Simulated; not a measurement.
# ClH5NOScSi: a short trajectory

Aim: follow ClH5NOScSi for 30 steps at constant energy (1000 K) and see how far bonds stretch and how energy moves between motion and potential.

Method: BLYP/6-31G* with D4 dispersion; program: unnamed code, Gaussian basis.

## 1. The relaxed structure

The structure was relaxed beforehand with PBE0-D4 in a triple-zeta def2 set.

SMILES `[NH2][Sc]([Cl])[O][SiH3]`, 10 atoms, charge 0, spin multiplicity 1.

Atoms are counted from 1 here; the program's logs count them from 0.

Bond lengths: N1–Sc2 1.958 Å, N1–H6 1.013 Å, N1–H7 1.012 Å, Sc2–Cl3 2.322 Å, Sc2–O4 1.878 Å, O4–Si5 1.633 Å, Si5–H8 1.488 Å, Si5–H9 1.488 Å, Si5–H10 1.488 Å. Angles: Sc2–N1–H6 125.4°, Sc2–N1–H7 126.8°, H6–N1–H7 107.8°, N1–Sc2–Cl3 119.1°, N1–Sc2–O4 115.5°, Cl3–Sc2–O4 125.4°, Sc2–O4–Si5 177.4°, O4–Si5–H8 110.6°, O4–Si5–H9 110.1°, O4–Si5–H10 110.1°, H8–Si5–H9 108.7°, H8–Si5–H10 108.7°, H9–Si5–H10 108.6°.

## 2. The run

Contents of in.yaml:

```yaml
crystal:
  periodic: [false, false, false]
  atoms:
    - {symbol: N, position_ang: [1.896915, 1.027717, 1.341801]}
    - {symbol: Sc, position_ang: [0.341101, -0.161380, 1.315893]}
    - {symbol: Cl, position_ang: [-0.270986, -1.262238, 3.266678]}
    - {symbol: O, position_ang: [-0.538093, -0.307196, -0.337095]}
    - {symbol: Si, position_ang: [-1.352268, -0.479129, -1.741786]}
    - {symbol: H, position_ang: [2.479098, 1.214195, 2.149526]}
    - {symbol: H, position_ang: [2.264737, 1.562332, 0.565080]}
    - {symbol: H, position_ang: [-2.611853, -1.241046, -1.526742]}
    - {symbol: H, position_ang: [-1.693701, 0.856846, -2.301906]}
    - {symbol: H, position_ang: [-0.514949, -1.210091, -2.731429]}
basis:
  gaussian: {orbitals: "6-31G*"}
hamiltonian: {xc: {name: BLYP}, dispersion: d4}
md: {timestep: 0.5 fs, n_steps: 30, ensemble: nve, temperature: 1000, initial_velocities: maxwell_boltzmann, seed: 454}
```

Started as:

```sh
dft run in.yaml --threads 4 --pin off --events-out ev --progress --plain --max-ram 10444MiB
```

The log of the run:

```text
Functional definition: BLYP
  name "BLYP"
  cite "Becke, Phys. Rev. A 38, 3098 (1988) doi:10.1103/PhysRevA.38.3098"
  cite "Lee, Yang & Parr, Phys. Rev. B 37, 785 (1988) doi:10.1103/PhysRevB.37.785"
  parameter beta = 0.0042
  parameter a = 0.04918
  parameter b = 0.132
  parameter c = 0.2533
  parameter d = 0.349
  exchange = b88_x(beta = beta)
  correlation = lyp_c(a = a, b = b, c = c, d = d)
1395 factors; their error is unknown
mean field evaluation 1: about -44702.4586 eV, gradient 9.9e1 eV
mean field evaluation 2: about -44293.0867 eV, gradient 4.3e2 eV
mean field evaluation 4: about -44716.2620 eV, gradient 4.5e1 eV
mean field evaluation 8: about -44721.6930 eV, gradient 4.8e-1 eV
mean field evaluation 16: about -44721.6115 eV, gradient 6.3e-5 eV
mean field -44721.61153078 eV, -1643.4889103592 hartree, gradient 6.3e-5 eV, S^2 0.000000; 0 other end points of the search recorded, 0 dependent functions left out
the calculation of the forces begins
reference -44721.61199471 eV, -1643.4889274082 hartree; 36, 36 occupied and 78, 78 virtual orbitals, 1395 factors
md step     0: t =     0.00 fs  T =  1000.0 K  F+E_penalty+E_count = -44722.05728696 eV  E_kin = 1.034080 eV  conserved = -44721.02320696 eV  (29 SCF iters)
these checks for a lower state are left out or cut short: starts, cluster_reference, orbital_swaps, neighbouring_geometries, increment
1395 factors; their error is unknown
mean field -44721.59662693 eV, -1643.4883626527 hartree, gradient 2.0e-5 eV, S^2 0.000000; 0 other end points of the search recorded, 0 dependent functions left out
the calculation of the forces begins
reference -44721.59709110 eV, -1643.4883797108 hartree; 36, 36 occupied and 78, 78 virtual orbitals, 1395 factors
md step     1: t =     0.50 fs  T =   986.3 K  F+E_penalty+E_count = -44722.04241297 eV  E_kin = 1.019942 eV  conserved = -44721.02247107 eV  (31 SCF iters, 3 dispersion substeps)
these checks for a lower state are left out or cut short: starts, cluster_reference, orbital_swaps, neighbouring_geometries, increment
1395 factors; their error is unknown
mean field -44721.54388660 eV, -1643.4864244815 hartree, gradient 2.4e-5 eV, S^2 0.000000; 0 other end points of the search recorded, 0 dependent functions left out
the calculation of the forces begins
reference -44721.54435106 eV, -1643.4864415498 hartree; 36, 36 occupied and 78, 78 virtual orbitals, 1395 factors
md step     2: t =     1.00 fs  T =   936.8 K  F+E_penalty+E_count = -44721.98970868 eV  E_kin = 0.968708 eV  conserved = -44721.02100089 eV  (32 SCF iters, 3 dispersion substeps)
[... from here on, the SCF cycles and remarks between the steps are left out ...]
md step     3: t =     1.50 fs  T =   871.3 K  F+E_penalty+E_count = -44721.92065511 eV  E_kin = 0.901014 eV  conserved = -44721.01964159 eV  (30 SCF iters, 3 dispersion substeps)
md step     4: t =     2.00 fs  T =   809.0 K  F+E_penalty+E_count = -44721.85555774 eV  E_kin = 0.836539 eV  conserved = -44721.01901889 eV  (32 SCF iters, 3 dispersion substeps)
md step     5: t =     2.50 fs  T =   759.2 K  F+E_penalty+E_count = -44721.80419575 eV  E_kin = 0.785061 eV  conserved = -44721.01913441 eV  (32 SCF iters, 3 dispersion substeps)
md step     6: t =     3.00 fs  T =   721.3 K  F+E_penalty+E_count = -44721.76538396 eV  E_kin = 0.745859 eV  conserved = -44721.01952467 eV  (32 SCF iters, 3 dispersion substeps)
md step     7: t =     3.50 fs  T =   690.1 K  F+E_penalty+E_count = -44721.73338107 eV  E_kin = 0.713616 eV  conserved = -44721.01976483 eV  (33 SCF iters, 3 dispersion substeps)
md step     8: t =     4.00 fs  T =   661.9 K  F+E_penalty+E_count = -44721.70417288 eV  E_kin = 0.684423 eV  conserved = -44721.01974975 eV  (33 SCF iters, 3 dispersion substeps)
md step     9: t =     4.50 fs  T =   636.1 K  F+E_penalty+E_count = -44721.67736460 eV  E_kin = 0.657749 eV  conserved = -44721.01961524 eV  (31 SCF iters, 3 dispersion substeps)
md step    10: t =     5.00 fs  T =   614.1 K  F+E_penalty+E_count = -44721.65450668 eV  E_kin = 0.634980 eV  conserved = -44721.01952681 eV  (32 SCF iters, 3 dispersion substeps)
md step    11: t =     5.50 fs  T =   596.9 K  F+E_penalty+E_count = -44721.63679139 eV  E_kin = 0.617251 eV  conserved = -44721.01954069 eV  (33 SCF iters, 3 dispersion substeps)
md step    12: t =     6.00 fs  T =   584.7 K  F+E_penalty+E_count = -44721.62422836 eV  E_kin = 0.604654 eV  conserved = -44721.01957436 eV  (33 SCF iters, 3 dispersion substeps)
md step    13: t =     6.50 fs  T =   577.6 K  F+E_penalty+E_count = -44721.61678832 eV  E_kin = 0.597313 eV  conserved = -44721.01947540 eV  (34 SCF iters, 3 dispersion substeps)
md step    14: t =     7.00 fs  T =   577.6 K  F+E_penalty+E_count = -44721.61644882 eV  E_kin = 0.597264 eV  conserved = -44721.01918524 eV  (33 SCF iters, 3 dispersion substeps)
md step    15: t =     7.50 fs  T =   588.8 K  F+E_penalty+E_count = -44721.62774822 eV  E_kin = 0.608842 eV  conserved = -44721.01890668 eV  (34 SCF iters, 3 dispersion substeps)
md step    16: t =     8.00 fs  T =   614.6 K  F+E_penalty+E_count = -44721.65456970 eV  E_kin = 0.635495 eV  conserved = -44721.01907487 eV  (32 SCF iters, 3 dispersion substeps)
md step    17: t =     8.50 fs  T =   651.8 K  F+E_penalty+E_count = -44721.69395986 eV  E_kin = 0.673983 eV  conserved = -44721.01997723 eV  (32 SCF iters, 3 dispersion substeps)
md step    18: t =     9.00 fs  T =   687.6 K  F+E_penalty+E_count = -44721.73239169 eV  E_kin = 0.711044 eV  conserved = -44721.02134795 eV  (30 SCF iters, 3 dispersion substeps)
md step    19: t =     9.50 fs  T =   703.6 K  F+E_penalty+E_count = -44721.75001372 eV  E_kin = 0.727595 eV  conserved = -44721.02241869 eV  (32 SCF iters, 3 dispersion substeps)
md step    20: t =    10.00 fs  T =   686.1 K  F+E_penalty+E_count = -44721.73195136 eV  E_kin = 0.709499 eV  conserved = -44721.02245265 eV  (32 SCF iters, 3 dispersion substeps)
md step    21: t =    10.50 fs  T =   636.0 K  F+E_penalty+E_count = -44721.67893785 eV  E_kin = 0.657625 eV  conserved = -44721.02131314 eV  (33 SCF iters, 3 dispersion substeps)
md step    22: t =    11.00 fs  T =   569.9 K  F+E_penalty+E_count = -44721.60899807 eV  E_kin = 0.589354 eV  conserved = -44721.01964392 eV  (32 SCF iters, 3 dispersion substeps)
md step    23: t =    11.50 fs  T =   511.8 K  F+E_penalty+E_count = -44721.54770850 eV  E_kin = 0.529262 eV  conserved = -44721.01844678 eV  (33 SCF iters, 3 dispersion substeps)
md step    24: t =    12.00 fs  T =   478.9 K  F+E_penalty+E_count = -44721.51345039 eV  E_kin = 0.495170 eV  conserved = -44721.01827999 eV  (35 SCF iters, 3 dispersion substeps)
md step    25: t =    12.50 fs  T =   474.1 K  F+E_penalty+E_count = -44721.50910889 eV  E_kin = 0.490226 eV  conserved = -44721.01888267 eV  (34 SCF iters, 3 dispersion substeps)
md step    26: t =    13.00 fs  T =   489.2 K  F+E_penalty+E_count = -44721.52553703 eV  E_kin = 0.505916 eV  conserved = -44721.01962093 eV  (34 SCF iters, 3 dispersion substeps)
md step    27: t =    13.50 fs  T =   513.2 K  F+E_penalty+E_count = -44721.55078651 eV  E_kin = 0.530685 eV  conserved = -44721.02010124 eV  (34 SCF iters, 3 dispersion substeps)
md step    28: t =    14.00 fs  T =   537.7 K  F+E_penalty+E_count = -44721.57636457 eV  E_kin = 0.556054 eV  conserved = -44721.02031038 eV  (33 SCF iters, 3 dispersion substeps)
md step    29: t =    14.50 fs  T =   558.6 K  F+E_penalty+E_count = -44721.59799252 eV  E_kin = 0.577589 eV  conserved = -44721.02040319 eV  (33 SCF iters, 3 dispersion substeps)
these checks for a lower state are left out or cut short: starts, cluster_reference, orbital_swaps, neighbouring_geometries, increment
1395 factors; their error is unknown
mean field -44721.17455634 eV, -1643.4728518446 hartree, gradient 1.2e-5 eV, S^2 0.000000; 0 other end points of the search recorded, 0 dependent functions left out
the calculation of the forces begins
reference -44721.17502672 eV, -1643.4728691309 hartree; 36, 36 occupied and 78, 78 virtual orbitals, 1395 factors
1395 factors; their error is unknown
mean field evaluation 256: about -44721.2582 eV, gradient 4.5e-1 eV
mean field -44721.17455634 eV, -1643.4728518446 hartree, gradient 1.3e-5 eV, S^2 0.000000; 1 other end points of the search recorded, 0 dependent functions left out
the calculation of the forces begins
reference -44721.17502672 eV, -1643.4728691309 hartree; 36, 36 occupied and 78, 78 virtual orbitals, 1395 factors
md step    30: t =    15.00 fs  T =   573.6 K  F+E_penalty+E_count = -44721.61360610 eV  E_kin = 0.593114 eV  conserved = -44721.02049180 eV  (30 SCF iters, 3 dispersion substeps)
Total energy: -44721.61407648 eV, -1643.4890039120 hartree
Atom 0 at     1.906709     1.007234     1.312754 Å, force     0.525436     0.421033    -0.156176 eV/Å
Atom 1 at     0.334945    -0.122783     1.305441 Å, force    -0.354657    -0.376432     0.336241 eV/Å
Atom 2 at    -0.290616    -1.294321     3.334128 Å, force     0.162993     0.222453    -0.440993 eV/Å
Atom 3 at    -0.377259    -0.249706    -0.402145 Å, force    -1.388915    -0.440987    -0.940844 eV/Å
Atom 4 at    -1.414114    -0.505544    -1.762531 Å, force     2.104571     0.256404     0.892925 eV/Å
Atom 5 at     2.462590     0.625860     2.134608 Å, force     0.171386     1.268533    -1.022056 eV/Å
Atom 6 at     2.329918     1.766475     0.680084 Å, force    -0.145299    -1.491132     1.545915 eV/Å
Atom 7 at    -2.421776    -1.565136    -1.639949 Å, force    -0.476891    -0.245433     0.315231 eV/Å
Atom 8 at    -1.962131     0.815840    -2.070893 Å, force    -0.519877     0.393244    -0.240057 eV/Å
Atom 9 at    -0.486041    -0.945765    -2.841201 Å, force    -0.078745    -0.007683    -0.290186 eV/Å
Dipole moment:     0.184167     0.391541    -0.545897 e Å
```

Run time: 53 s. Hardware: 4 threads of Arm Neoverse V1, shared host.

## 3. The trajectory

Every 2 steps, with energies from the start:

```csv
time (fs),T (K),potential (meV),conserved (meV),Si5–H9 (Å)
0.0,1000,0.0,0.00,1.488
1.0,937,67.6,2.21,1.530
2.0,809,201.7,4.19,1.568
3.0,721,291.9,3.68,1.597
4.0,662,353.1,3.46,1.614
5.0,614,402.8,3.68,1.616
6.0,585,433.1,3.63,1.604
7.0,578,440.8,4.02,1.578
8.0,615,402.7,4.13,1.542
9.0,688,324.9,1.86,1.499
10.0,686,325.3,0.75,1.457
11.0,570,448.3,3.56,1.422
12.0,479,543.8,4.93,1.403
13.0,489,531.8,3.59,1.404
14.0,538,480.9,2.90,1.426
15.0,574,443.7,2.71,1.463
```

Positions (Å) and forces (eV/Å) at 15.0 fs:

```xyz
10

N     1.907    1.007    1.313    0.525    0.421   -0.156
Sc    0.335   -0.123    1.305   -0.355   -0.376    0.336
Cl   -0.291   -1.294    3.334    0.163    0.222   -0.441
O    -0.377   -0.250   -0.402   -1.389   -0.441   -0.941
Si   -1.414   -0.506   -1.763    2.105    0.256    0.893
H     2.463    0.626    2.135    0.171    1.269   -1.022
H     2.330    1.766    0.680   -0.145   -1.491    1.546
H    -2.422   -1.565   -1.640   -0.477   -0.245    0.315
H    -1.962    0.816   -2.071   -0.520    0.393   -0.240
H    -0.486   -0.946   -2.841   -0.079   -0.008   -0.290
```

## 4. Outcome

| quantity | value |
| --- | --- |
| length | 30 steps of 0.5 fs |
| temperature, first and last frame | 1000, 574 K |
| temperature, second half | mean 580 K, from 474 to 704 K |
| swing of the potential | 548 meV |
| largest change of the conserved energy | 4.93 meV |
| range of Si5–H9 | 1.401 to 1.617 Å |

The conserved energy moves by 4.93 meV, 0.9 % of the potential's swing, so the step is short enough for this stretch. Si5–H9 swings most, by 0.22 Å; no bond breaks. A run of 15 fs gives no averages.
